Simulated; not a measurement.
# Si2Ni(100) (Fm-3m bulk, slab 7 Å thick) with one adsorbed Cu per surface cell: what a tunnelling microscope would see

Aim: relax Si2Ni(100) (Fm-3m bulk, slab 7 Å thick) with one adsorbed Cu per surface cell, then simulate its STM images at several biases, and see how charge moves on adsorption.

The COD entry's cell or inner coordinates are ideal or old and differ from later refinements, so a difference from it is no clean test against experiment.

Program: an electronic-structure code. Level of theory: DFT PBE, scalar-relativistic, plane waves, PAW. These are calculated values, not measurements.

### Step 1. The system as given

Symmetry: Pmm2, No. 25, orthorhombic system. Conventional cell: a = 3.815 Å, b = 3.815 Å, c = 26.464 Å, α = 90.00°, β = 90.00°, γ = 90.00°. Si (site symmetry mm2) is surrounded by 2 Ni at 2.34 Å. Ni (site symmetry mm2) is surrounded by 8 Si at 2.34 Å. Si (site symmetry mm2) has 4 Ni at 2.34 Å as nearest neighbours. Only part of the 10 independent sites is listed.

Coordinates:

```
CELL_PARAMETERS angstrom
3.81484 0.00000 0.00000
0.00000 3.81484 0.00000
0.00000 0.00000 26.46375
ATOMIC_POSITIONS crystal
Si 0.50000 0.00000 0.34009
Si 0.00000 0.50000 0.34009
Ni 0.50000 0.50000 0.39105
Si 0.00000 0.50000 0.44202
Si 0.50000 0.00000 0.44202
Ni 0.00000 0.00000 0.49299
Si 0.50000 0.00000 0.54395
Si 0.00000 0.50000 0.54395
Ni 0.50000 0.50000 0.59492
Cu 0.50000 0.00000 0.65991
```

Slab cut from the bulk at the bulk's listed lattice constants, lower half held.

### Step 2. Relaxing the atoms

input.yaml

```yaml
crystal:
  lattice:
    - [3.81484108, 0.0, 0.0]
    - [0.0, 3.81484108, 0.0]
    - [0.0, 0.0, 26.4637502076]
  atoms:
    - { symbol: Si, position: [0.5, 0.0, 0.3400878534] }
    - { symbol: Si, position: [0.0, 0.5, 0.3400878534] }
    - { symbol: Ni, position: [0.5, 0.5, 0.3910538023], spin: 2.0 }
    - { symbol: Si, position: [0.0, 0.5, 0.4420197418] }
    - { symbol: Si, position: [0.5, 0.0, 0.4420197418] }
    - { symbol: Ni, position: [0.0, 0.0, 0.4929856907], spin: 2.0 }
    - { symbol: Si, position: [0.5, 0.0, 0.5439516302] }
    - { symbol: Si, position: [0.0, 0.5, 0.5439516302] }
    - { symbol: Ni, position: [0.5, 0.5, 0.5949175791], spin: 2.0 }
    - { symbol: Cu, position: [0.5, 0.0, 0.6599121466], spin: 1.0 }
basis:
  ecutwfc: 420.0
  fft_grid_basis: typed
kpoints:
  mp_grid: { grid: [7, 7, 1] }
hamiltonian:
  xc: pbe
scf:
  occupations: { method: gaussian, width: 0.1 }
output:
  forces: true
  eigenvalues: true
  populations: true
efield:
  axis: 3
  dipole_correction: true
  ramp_width: 0.04
magnetization:
  spin_polarized: true
relax:
  adjacent_minimum: "off"
  f_tol: 0.04
  max_steps: 40
  constraints: [{ sites: [0, 1, 2, 3, 4] }]
```

The run is started by

```console
dft run input.yaml --threads 4 --pin off --max-ram 8847MiB --backend cpu --events-out ev --progress --plain --runs-dir out
```

The log of the run:

```text
Warning: RAYON_NUM_THREADS=4 ignored (pool sized by the plan → 4); use --threads N
Engine: dft, x86_64-unknown-linux-gnu
Pseudopotentials: kind: paw
Pseudopotential: Si, paw, valence charge 4, recommended cutoff 420 eV (normal), Si.paw
Pseudopotential: Ni, paw, valence charge 18, recommended cutoff 420 eV (normal), Ni.paw
Pseudopotential: Cu, paw, valence charge 19, recommended cutoff 420 eV (normal), Cu.paw
Functional definition: PBE
  parameter kappa = 0.804
  parameter beta = 0.06672455060314922
  exchange = pbe_x(kappa = kappa, mu = beta*pi^2/3)
  correlation = pbe_c(beta = beta)
Crystal: 10 atoms, lattice volume = 385.127 Å³
Basis set: ecut = 420 eV, 7521 PW (Γ), exchange–correlation on 54×54×360 points (8 copies of the dense FFT grid, shifted against one another)
Bands: 63, of which v1, the nominal top of the filled ones, is band 49 counted from 1 (48 counted from 0)
Symmetry: 4 space group operations
k-points: 16 of 49
Non-local potential: Si, projectors of the file, l = 0: 2, l = 1: 2, l = 2: 2
Non-local potential: Ni, projectors of the file, l = 0: 3, l = 1: 2, l = 2: 3, l = 3: 1
Non-local potential: Cu, projectors of the file, l = 0: 3, l = 1: 2, l = 2: 3, l = 3: 1
PAW form: soft (Blöchl's): semilocal exchange-correlation on the pseudo side does not see the compensation charge
PAW one-centre angular grid: Si, 110 points (default); XC on 64 Gauss nodes
PAW one-centre angular grid: Ni, 590 points (default); XC on 64 Gauss nodes
PAW one-centre angular grid: Cu, 590 points (default); XC on 64 Gauss nodes
Initial density: superposition of atomic densities (neutral atoms: chi_scale 0, normalization atom)
Starting moments: Σ|m| = 7 μB on 4 of 10 sites
Initial wavefunctions: pseudopotential atomic-orbital guess
Functional: x = pbe(κ = 0.804, μ = 0.2195149727645171), c = pbe(β = 0.06672455060314922)
SCF iter   1: F=—  HF=-27952.586719 eV  |F-HF|=—  |Δ(HF+E_count)|=         —  Δρ=1.49e-1 (↑6.40e-2 ↓1.49e-1)  dr2=3.37e2  dr2_m=1.28e1  M=4.458 μB ∫|m|=5.573 μB  β_m=0.82  ethr=3.10e-3  p=-0.000 e·Å  D=-1.02e-6 V/Å  ΔV_dip=0.00 eV  dr2_dipole=9.13e1  V_vac-E_F(+/−)=5.27/5.27 eV  ⟨swp⟩=14.5  Hψ=12374  notcnv=0  defer=1
Mixer restart at iter 1: flushing history
efield: sawtooth ramp at fractional position 0.9800 (placed from the atoms, in the widest stretch of the axis that holds none; the zero of the levels goes with the place), width 0.0400; the density the first Hamiltonian is built on has a dipole p = -0.000 e·Å; the dipole correction subtracts the counter field D = -1.02e-6 V/Å, which shifts the + side's vacuum level by +0.00 eV against the − side's; the planar-averaged density in the ramp window peaks in size at 8.9e-6 e/Å³
preconditioner: auto → LDOS  [metal: Δε(μ)=0.026 eV  Ē_g=7.017 eV  σ=0.100 eV  W_gap=0.15  n_scr=62 (ndim 8)  ℏωp=15.3 eV  f_vac=0.556  D(μ)=15.47/eV (n_scr^D=134)]
spin=Collinear: LDOS preconditioning applied to the charge; magnetization (m = ρ↑ − ρ↓) channel mixes plain (no charge-response kernel on spin).
SCF iter   2: F=—  HF=-27951.893771 eV  |F-HF|=—  |Δ(HF+E_count)|=   6.93e-1  Δρ=1.04e-1 (↑5.16e-2 ↓1.04e-1)  dr2=2.26e2  dr2_m=3.05e0  M=4.421 μB ∫|m|=5.784 μB  β_m=0.52  ethr=3.10e-3  p=0.013 e·Å  D=6.17e-3 V/Å  ΔV_dip=-0.16 eV  dr2_dipole=6.67e1  V_vac-E_F(+/−)=4.80/4.97 eV  ⟨swp⟩=2.3  Hψ=4184  notcnv=0  defer=181
density mixer auto → msr1: a metal under ldos (density of states about μ 1.60 of a free-electron gas's, 62 screened modes)
SCF iter   3: F=—  HF=-27952.628430 eV  |F-HF|=—  |Δ(HF+E_count)|=   7.35e-1  Δρ=1.15e-1 (↑1.15e-1 ↓4.08e-2)  dr2=1.44e2  dr2_m=1.03e1  M=3.015 μB ∫|m|=4.651 μB  β_m=0.52  ethr=3.10e-3  p=0.083 e·Å  D=3.88e-2 V/Å  ΔV_dip=-1.03 eV  dr2_dipole=4.32e1  V_vac-E_F(+/−)=3.26/4.28 eV  ⟨swp⟩=4.4  Hψ=4358  notcnv=0  defer=190
SCF iter   4: F=—  HF=-27950.743078 eV  |F-HF|=—  |Δ(HF+E_count)|=    1.89e0  Δρ=1.21e-1 (↑1.21e-1 ↓2.58e-2)  dr2=9.31e1  dr2_m=1.50e1  M=2.642 μB ∫|m|=4.222 μB  β_m=0.75  ethr=3.10e-3  p=0.135 e·Å  D=6.32e-2 V/Å  ΔV_dip=-1.67 eV  dr2_dipole=2.00e1  V_vac-E_F(+/−)=2.90/4.57 eV  ⟨swp⟩=2.3  Hψ=2844  notcnv=0  defer=224
SCF iter   5: F=—  HF=-27955.864878 eV  |F-HF|=—  |Δ(HF+E_count)|=    5.12e0  Δρ=7.25e-2 (↑7.25e-2 ↓3.89e-2)  dr2=4.24e1  dr2_m=7.27e0  M=1.662 μB ∫|m|=2.722 μB  β_m=0.74  ethr=3.10e-3  p=0.103 e·Å  D=4.83e-2 V/Å  ΔV_dip=-1.28 eV  dr2_dipole=1.11e1  V_vac-E_F(+/−)=3.30/4.57 eV  ⟨swp⟩=2.2  Hψ=3963  notcnv=0  defer=234
SCF iter   6: F=—  HF=-27958.990795 eV  |F-HF|=—  |Δ(HF+E_count)|=    3.13e0  Δρ=4.83e-2 (↑4.83e-2 ↓3.00e-2)  dr2=6.73e0  dr2_m=2.95e0  M=0.538 μB ∫|m|=0.997 μB  β_m=0.71  ethr=3.10e-3  p=0.113 e·Å  D=5.30e-2 V/Å  ΔV_dip=-1.40 eV  dr2_dipole=1.70e-1  V_vac-E_F(+/−)=3.70/5.10 eV  ⟨swp⟩=3.8  Hψ=4221  notcnv=0  defer=221
SCF iter   7: F=—  HF=-27958.349427 eV  |F-HF|=—  |Δ(HF+E_count)|=         —  Δρ=3.35e-2 (↑1.83e-2 ↓3.35e-2)  dr2=1.18e0  dr2_m=2.07e0  M=0.022 μB ∫|m|=0.421 μB  β_m=0.71  ethr=3.10e-3  p=0.068 e·Å  D=3.18e-2 V/Å  ΔV_dip=-0.84 eV  dr2_dipole=2.49e-2  V_vac-E_F(+/−)=4.14/4.98 eV  ⟨swp⟩=2.9  Hψ=4133  notcnv=0  defer=233
SCF iter   8: F=—  HF=-27958.928812 eV  |F-HF|=—  |Δ(HF+E_count)|=   5.79e-1  Δρ=4.80e-2 (↑4.80e-2 ↓2.94e-2)  dr2=3.88e1  dr2_m=6.18e-1  M=-0.483 μB ∫|m|=0.660 μB  β_m=0.11  ethr=1.21e-3  p=0.020 e·Å  D=9.24e-3 V/Å  ΔV_dip=-0.24 eV  dr2_dipole=1.16e1  V_vac-E_F(+/−)=4.15/4.39 eV  ⟨swp⟩=3.2  Hψ=4189  notcnv=0  defer=248  recentre
SCF iter   9: F=—  HF=-27958.105716 eV  |F-HF|=—  |Δ(HF+E_count)|=   8.23e-1  Δρ=2.19e-2 (↑1.69e-2 ↓2.19e-2)  dr2=7.57e-1  dr2_m=1.13e0  M=-0.019 μB ∫|m|=0.382 μB  β_m=0.29  ethr=1.21e-3  p=0.055 e·Å  D=2.59e-2 V/Å  ΔV_dip=-0.69 eV  dr2_dipole=7.92e-2  V_vac-E_F(+/−)=4.22/4.90 eV  ⟨swp⟩=2.8  Hψ=4178  notcnv=0  defer=241
SCF iter  10: F=—  HF=-27958.229097 eV  |F-HF|=—  |Δ(HF+E_count)|=   1.23e-1  Δρ=3.30e-2 (↑1.44e-2 ↓3.30e-2)  dr2=1.60e1  dr2_m=5.43e-1  M=-0.729 μB ∫|m|=1.012 μB  β_m=0.45  ethr=7.81e-4  p=0.032 e·Å  D=1.49e-2 V/Å  ΔV_dip=-0.39 eV  dr2_dipole=5.12e0  V_vac-E_F(+/−)=4.08/4.47 eV  ⟨swp⟩=2.5  Hψ=4161  notcnv=0  defer=272  recentre
SCF iter  11: F=—  HF=-27958.166212 eV  |F-HF|=—  |Δ(HF+E_count)|=   6.29e-2  Δρ=2.99e-2 (↑7.16e-3 ↓2.99e-2)  dr2=5.37e0  dr2_m=1.09e0  M=-0.360 μB ∫|m|=0.648 μB  β_m=0.73  ethr=7.81e-4  p=0.040 e·Å  D=1.87e-2 V/Å  ΔV_dip=-0.49 eV  dr2_dipole=1.64e0  V_vac-E_F(+/−)=4.14/4.63 eV  ⟨swp⟩=1.6  Hψ=2224  notcnv=0  defer=272
SCF iter  12: F=—  HF=-27958.307040 eV  |F-HF|=—  |Δ(HF+E_count)|=   1.41e-1  Δρ=1.13e-2 (↑4.58e-3 ↓1.13e-2)  dr2=5.75e-1  dr2_m=1.92e-1  M=-0.064 μB ∫|m|=0.136 μB  β_m=0.86  ethr=7.81e-4  p=0.043 e·Å  D=2.01e-2 V/Å  ΔV_dip=-0.53 eV  dr2_dipole=1.42e-1  V_vac-E_F(+/−)=4.24/4.77 eV  ⟨swp⟩=2.0  Hψ=2465  notcnv=0  defer=269
SCF iter  13: F=—  HF=-27958.337321 eV  |F-HF|=—  |Δ(HF+E_count)|=   3.03e-2  Δρ=6.79e-3 (↑6.79e-3 ↓5.88e-3)  dr2=2.67e-1  dr2_m=8.57e-2  M=0.011 μB ∫|m|=0.089 μB  β_m=0.77  ethr=5.93e-4  p=0.050 e·Å  D=2.33e-2 V/Å  ΔV_dip=-0.62 eV  dr2_dipole=5.54e-2  V_vac-E_F(+/−)=4.15/4.77 eV  ⟨swp⟩=2.1  Hψ=2890  notcnv=0  defer=263
SCF iter  14: F=—  HF=-27958.321660 eV  |F-HF|=—  |Δ(HF+E_count)|=   1.57e-2  Δρ=3.52e-3 (↑3.52e-3 ↓1.17e-3)  dr2=1.35e-1  dr2_m=1.56e-2  M=0.006 μB ∫|m|=0.031 μB  β_m=0.80  ethr=2.76e-4  p=0.045 e·Å  D=2.09e-2 V/Å  ΔV_dip=-0.55 eV  dr2_dipole=5.57e-2  V_vac-E_F(+/−)=4.21/4.76 eV  ⟨swp⟩=2.0  Hψ=2942  notcnv=0  defer=260
SCF iter  15: F=—  HF=-27958.330562 eV  |F-HF|=—  |Δ(HF+E_count)|=   8.90e-3  Δρ=5.61e-3 (↑5.61e-3 ↓1.03e-3)  dr2=2.15e-1  dr2_m=1.95e-2  M=0.010 μB ∫|m|=0.035 μB  β_m=0.54  ethr=1.39e-4  p=0.052 e·Å  D=2.43e-2 V/Å  ΔV_dip=-0.64 eV  dr2_dipole=5.00e-2  V_vac-E_F(+/−)=4.12/4.76 eV  ⟨swp⟩=2.0  Hψ=2887  notcnv=0  defer=261
SCF iter  16: F=—  HF=-27958.320745 eV  |F-HF|=—  |Δ(HF+E_count)|=   9.82e-3  Δρ=4.09e-3 (↑4.09e-3 ↓3.42e-4)  dr2=1.23e-1  dr2_m=1.57e-2  M=0.008 μB ∫|m|=0.029 μB  β_m=0.77  ethr=1.39e-4  p=0.049 e·Å  D=2.30e-2 V/Å  ΔV_dip=-0.61 eV  dr2_dipole=3.92e-2  V_vac-E_F(+/−)=4.15/4.76 eV  ⟨swp⟩=1.9  Hψ=2349  notcnv=0  defer=260
SCF iter  17: F=—  HF=-27958.320295 eV  |F-HF|=—  |Δ(HF+E_count)|=   4.50e-4  Δρ=3.62e-3 (↑3.62e-3 ↓3.44e-4)  dr2=9.68e-2  dr2_m=1.22e-2  M=0.007 μB ∫|m|=0.024 μB  β_m=0.76  ethr=1.27e-4  p=0.049 e·Å  D=2.32e-2 V/Å  ΔV_dip=-0.61 eV  dr2_dipole=3.03e-2  V_vac-E_F(+/−)=4.15/4.76 eV  ⟨swp⟩=1.0  Hψ=2037  notcnv=0  defer=260
SCF iter  18: F=—  HF=-27958.316523 eV  |F-HF|=—  |Δ(HF+E_count)|=   3.77e-3  Δρ=1.19e-3 (↑1.19e-3 ↓6.98e-4)  dr2=1.38e-2  dr2_m=4.74e-4  M=0.004 μB ∫|m|=0.011 μB  β_m=0.76  ethr=9.98e-5  p=0.053 e·Å  D=2.47e-2 V/Å  ΔV_dip=-0.65 eV  dr2_dipole=2.57e-3  V_vac-E_F(+/−)=4.12/4.77 eV  ⟨swp⟩=1.5  Hψ=2123  notcnv=0  defer=262
SCF iter  19: F=—  HF=-27958.315664 eV  |F-HF|=—  |Δ(HF+E_count)|=   8.59e-4  Δρ=4.88e-4 (↑4.88e-4 ↓3.99e-4)  dr2=2.46e-3  dr2_m=2.22e-5  M=0.002 μB ∫|m|=0.005 μB  β_m=0.62  ethr=1.42e-5  p=0.053 e·Å  D=2.49e-2 V/Å  ΔV_dip=-0.66 eV  dr2_dipole=2.40e-4  V_vac-E_F(+/−)=4.12/4.78 eV  ⟨swp⟩=2.1  Hψ=2846  notcnv=0  defer=259
SCF iter  20: F=—  HF=-27958.315389 eV  |F-HF|=—  |Δ(HF+E_count)|=   2.75e-4  Δρ=8.85e-5 (↑8.85e-5 ↓7.72e-5)  dr2=8.94e-5  dr2_m=4.15e-6  M=0.002 μB ∫|m|=0.004 μB  β_m=0.66  ethr=2.53e-6  p=0.053 e·Å  D=2.48e-2 V/Å  ΔV_dip=-0.66 eV  dr2_dipole=2.53e-5  V_vac-E_F(+/−)=4.13/4.78 eV  ⟨swp⟩=2.0  Hψ=2837  notcnv=0  defer=260
SCF iter  21: F=—  HF=-27958.315398 eV  |F-HF|=—  |Δ(HF+E_count)|=   8.84e-6  Δρ=5.69e-5 (↑5.02e-5 ↓5.69e-5)  dr2=3.29e-5  dr2_m=7.91e-7  M=0.001 μB ∫|m|=0.002 μB  β_m=0.55  ethr=9.21e-8  p=0.053 e·Å  D=2.50e-2 V/Å  ΔV_dip=-0.66 eV  dr2_dipole=1.88e-6  V_vac-E_F(+/−)=4.12/4.78 eV  ⟨swp⟩=2.7  Hψ=3467  notcnv=0  defer=260
SCF iter  22: F=—  HF=-27958.315394 eV  |F-HF|=—  |Δ(HF+E_count)|=   3.89e-6  Δρ=1.81e-5 (↑1.53e-5 ↓1.81e-5)  dr2=2.31e-6  dr2_m=3.74e-7  M=0.001 μB ∫|m|=0.001 μB  β_m=0.53  ethr=3.40e-8  p=0.053 e·Å  D=2.49e-2 V/Å  ΔV_dip=-0.66 eV  dr2_dipole=1.65e-7  V_vac-E_F(+/−)=4.12/4.78 eV  ⟨swp⟩=2.1  Hψ=2837  notcnv=0  defer=260
SCF iter  23: F=—  HF=-27958.315395 eV  |F-HF|=—  |Δ(HF+E_count)|=   4.75e-7  Δρ=1.13e-5 (↑1.13e-5 ↓8.91e-6)  dr2=9.39e-7  dr2_m=1.21e-7  M=0.001 μB ∫|m|=0.001 μB  β_m=0.64  ethr=2.38e-9  p=0.053 e·Å  D=2.49e-2 V/Å  ΔV_dip=-0.66 eV  dr2_dipole=3.71e-8  V_vac-E_F(+/−)=4.13/4.78 eV  ⟨swp⟩=15.7  Hψ=11327  notcnv=0
SCF iter  24: F=-27958.315395 eV  HF=-27958.315395 eV  |F-HF|=3.80e-7  |Δ(HF+E_count)|=   2.63e-7  Δρ=7.76e-6 (↑5.46e-6 ↓7.76e-6)  dr2=4.69e-7  dr2_m=1.87e-8  M=0.000 μB ∫|m|=0.000 μB  ethr=9.68e-10  p=0.053 e·Å  D=2.50e-2 V/Å  ΔV_dip=-0.66 eV  dr2_dipole=1.68e-9  V_vac-E_F(+/−)=4.12/4.79 eV  ⟨swp⟩=5.9  Hψ=5149  notcnv=0
WARN: the starting moments were not kept: the SCF closed with an absolute magnetisation of 4.6e-4 μB, where they sum to 7 μB in size (4 sites). That is at most 0.1 of that sum. Measured as dr2_m measures the in/out step, that magnetisation stands 1.9e-8 eV from none, at or under the dr2_threshold of 4.0e-5 eV: it is no larger than a step whose dr2_m would equal this threshold. The system may hold no moment; this SCF shows only that its start led to no more than that. To try another start: raise the starting moments (crystal.atoms[].spin, magnetization.per_species, magnetization.initial_magnetization, or on a non-collinear deck that types none of these the spinor_matrix: blocks that start its atoms; where the total moment is fixed, keep their sum and leave initial_magnetization as it is; typed ones take the place of any that the run laid by itself, positive ones on a crystal's lanthanoids without a Hubbard term where scf.initial_density.shell_occupations: [] is typed) or, if the notice of its spin-set hold's release reads "site moments contracting" or "site moments show no strong build", lengthen the hold (scf.mixing.spin_hold: { on: { confirm: 4 } }). Each may lead to a state that holds a moment. A second SCF, from the converged charge density, with the starting moments and any scf.initial_density.shell_occupations laid on it anew, would have followed, and was not run: the deck does not ask for one (magnetization.retry_lost_moments is false, the default). To let it run, set magnetization.retry_lost_moments: true and run the deck again, where that key's refused combinations let it; where memory then withholds it, that run's warning says so.
SCF 1 converged in 24 iterations: F = -27958.315395 eV  dr2 = 4.69e-7
relax step   1: F+E_penalty+E_count = -27958.31539458 eV  Δ(F+E_penalty+E_count) = +0.000e0 eV  max|allowed force component| = 9.562e-1 eV/Å  Δτ_max = 0.0000 Å  (24 SCF iters, dr2 threshold 4.00e-5 eV, accepted)
[... 23 lines left out ...]
relax step   2: F+E_penalty+E_count = -27958.51551277 eV  Δ(F+E_penalty+E_count) = -2.001e-1 eV  max|allowed force component| = 5.804e-1 eV/Å  Δτ_max = 0.1957 Å  (10 SCF iters, dr2 threshold 5.71e-5 eV, accepted)
[... 18 lines left out ...]
relax step   3: F+E_penalty+E_count = -27958.60642521 eV  Δ(F+E_penalty+E_count) = -9.091e-2 eV  max|allowed force component| = 6.287e-2 eV/Å  Δτ_max = 0.1949 Å  (10 SCF iters, dr2 threshold 2.11e-5 eV, accepted)
[... 22 lines left out ...]
relax step   4: F+E_penalty+E_count = -27958.60827749 eV  Δ(F+E_penalty+E_count) = -1.852e-3 eV  max|allowed force component| = 1.331e-2 eV/Å  Δτ_max = 0.0406 Å  (13 SCF iters, accepted)
SCF converged after 13 iterations
Magnetization: 0.0000 μB (48.5000 up, 48.5000 down)
Absolute magnetization: 0.0000 μB (∫|ρ↑−ρ↓|, with the PAW one-centre terms)
Spin contamination: 0.0000 ħ² per cell (⟨S²⟩ above its minimum at these occupations)
Per-site moments (μB) at R_I (Å): [(3.6162489066044714e-7, 0.9636427375376491), (6.694207997826921e-7, 0.9636427375376491), (2.9138158529561e-7, 0.9636426782938939), (-2.9323678645184442e-8, 0.9580735804829382), (4.2732852373906014e-8, 0.9580735804829382), (-2.07156504294843e-7, 0.9580735804829382), (-6.020760891145412e-8, 0.926807357051017), (-7.955537194342216e-8, 0.9283939653303374), (1.4696584173287203e-6, 0.926807357051017), (8.844003513648958e-8, 0.9802493757300639)]
Free energy (F): -27958.608277 eV
Harris-Foulkes:  -27958.608277 eV  (|F-HF|=5.13e-9)
Internal energy: -27958.592182 eV  (E = F + TS)
E sigma→0 (E₀):  -27958.600230 eV
Entropy (-TS):   -0.016096 eV (-1.610 meV/atom)
Fermi energy:    1.529329 eV
Dipole field:    D = 0.025476 V/Å  (p = 0.054222 e·Å, saw-weighted, corrected)
Work function:   Φ+ = 4.1174 eV   Φ− = 4.7916 eV
Levels:          The Fermi level and band energies are counted from a zero that moves with the ramp; work functions are not
--- Per-component energies (eV) ---
  E_band       = -2524.023378
  E_kinetic    = 1403.644541
  E_local      = -128499.883009  (includes V_loc(G=0)·N_el)
  E_nonlocal   = 2445.868556
  E_hartree    = 62452.514768
  E_xc         = -679.041640
  E_vxc        = -729.417205  (∫ρ·V_xc dr)
  E_paw        = -9630.681929  (= ΣΔE_a)
  E_vpaw       = -2048.671763  (= ΣTr[D̂ρ^β])
  E_aug_tail   = 0.001842  (compensation charges beyond the density's cutoff)
  E_efield     = 0.000691  (sawtooth field / dipole correction)
  E_vefield    = -0.581043  (∫n·V_field dr)
  E_ewald      = 44548.983999
  E_smearing   = -0.016096  (= −TS)
  E_closure    = -0.000000  (closes the sum)
  Σ components = -27958.608277   (vs F -27958.608277, Δ=0.00e0)
--- Forces (eV/Å), atoms counted from 1 ---
  atom   1  Si    -0.00000000     0.00000000    -0.47917686
  atom   2  Si    -0.00000000     0.00000000    -0.44291096
  atom   3  Ni     0.00000000     0.00000000     0.87351332
  atom   4  Si     0.00000000     0.00000000     0.02510457
  atom   5  Si    -0.00000000     0.00000000    -0.01026364
  atom   6  Ni     0.00000000     0.00000000     0.00822712
  atom   7  Si     0.00000000     0.00000000     0.01130958
  atom   8  Si     0.00000000     0.00000000     0.01331443
  atom   9  Ni    -0.00000000     0.00000000    -0.00108048
  atom  10  Cu     0.00000000     0.00000000     0.00198751
  max |Σ_I F_I| component: 2.46e-5 eV/Å
--- Band table (eV; the first three rows and the last of 32) ---
  k-point 0 ↑: bands = ["-110.0789", "-102.7567", "-102.6409", "-101.9108", "-67.5584", "-67.5531", "-67.3319", "-63.1656", "-63.1550", "-63.1331", "-63.0889", "-63.0875", "-62.9576", "-62.3865", "-62.3067", "-62.2727", "-11.4991", "-10.1683", "-8.4759", "-5.0729", "-4.9194", "-4.1042", "-3.2308", "-3.2305", "-2.9630", "-2.8657", "-2.8422", "-2.4247", "-2.1611", "-2.1482", "-1.7657", "-1.5229", "-1.3718", "-1.3065", "-1.1811", "-0.8871", "-0.8256", "-0.7875", "-0.5322", "-0.2854", "-0.2254", "0.1035", "0.1301", "0.7389", "0.7483", "0.8289", "1.0273", "1.5819", "2.1043", "2.5919", "2.5919", "2.6065", "3.6910", "4.1150", "4.5392", "4.7528", "5.2942", "5.4457", "5.5420", "5.8322", "6.3897", "6.5749", "6.8088"]
[... 3 lines left out ...]
--- Relaxed structure (4 steps of the walk, 4 accepted, 0 SCFs on fresh bases) ---
  F+E_penalty+E_count = -27958.60827749 eV   max|allowed force component| = 1.331e-2 eV/Å
  atoms:
    - { symbol: Si, position: [0.5, 0.0, 0.34008785340000003] }
    - { symbol: Si, position: [0.0, 0.5, 0.34008785340000003] }
    - { symbol: Ni, position: [0.5, 0.5, 0.39105380230000003] }
    - { symbol: Si, position: [0.0, 0.5, 0.4420197418] }
    - { symbol: Si, position: [0.5, 0.0, 0.4420197418] }
    - { symbol: Ni, position: [-1.0268286767418333e-18, 0.0, 0.4920968548516545] }
    - { symbol: Si, position: [0.5, 0.0, 0.5451928107019007] }
    - { symbol: Si, position: [1.1168525837576657e-18, 0.5, 0.5449183918772362] }
    - { symbol: Ni, position: [0.5, 0.5, 0.5900611626324113] }
    - { symbol: Cu, position: [0.5, 0.0, 0.643618835523099] }
--- Löwdin populations: 10 sites ---
  site symbol       q [e]    m [muB]
     0     Si      4.0434     0.0000
     1     Si      4.0391     0.0000
     2     Ni     17.4842     0.0000
     3     Si      4.0484    -0.0000
     4     Si      4.0508     0.0000
     5     Ni     17.4973    -0.0000
     6     Si      4.1026    -0.0000
     7     Si      4.1409    -0.0000
     8     Ni     17.6078     0.0000
     9     Cu     18.8828    -0.0000
  spilling = 0.011368 (of n_electrons = 97.000000)
```

Wall time 3.4 min (4 threads of Intel Xeon Platinum 8375C at 2.90GHz (Ice Lake), shared host); peak memory 1.3 GiB.

Step by step:

```
step  E - E(step 1) (eV/cell)  largest force component (eV/Å)
   1                   0.0000                          0.9562
   2                  -0.2001                          0.5804
   3                  -0.2910                          0.0629
   4                  -0.2929                          0.0133
```

Step 1 is the start.

The cell repeats along c, and a dipole correction in the vacuum removes the field between the copies.

Atoms 1, 2, 3, 4, 5, counted from 1, stay fixed.

This gives work function 4.12 eV (top face), 4.79 eV (bottom face); dipole along +c 0.054 e·Å per cell.

(Continued in part 2 of 4.)
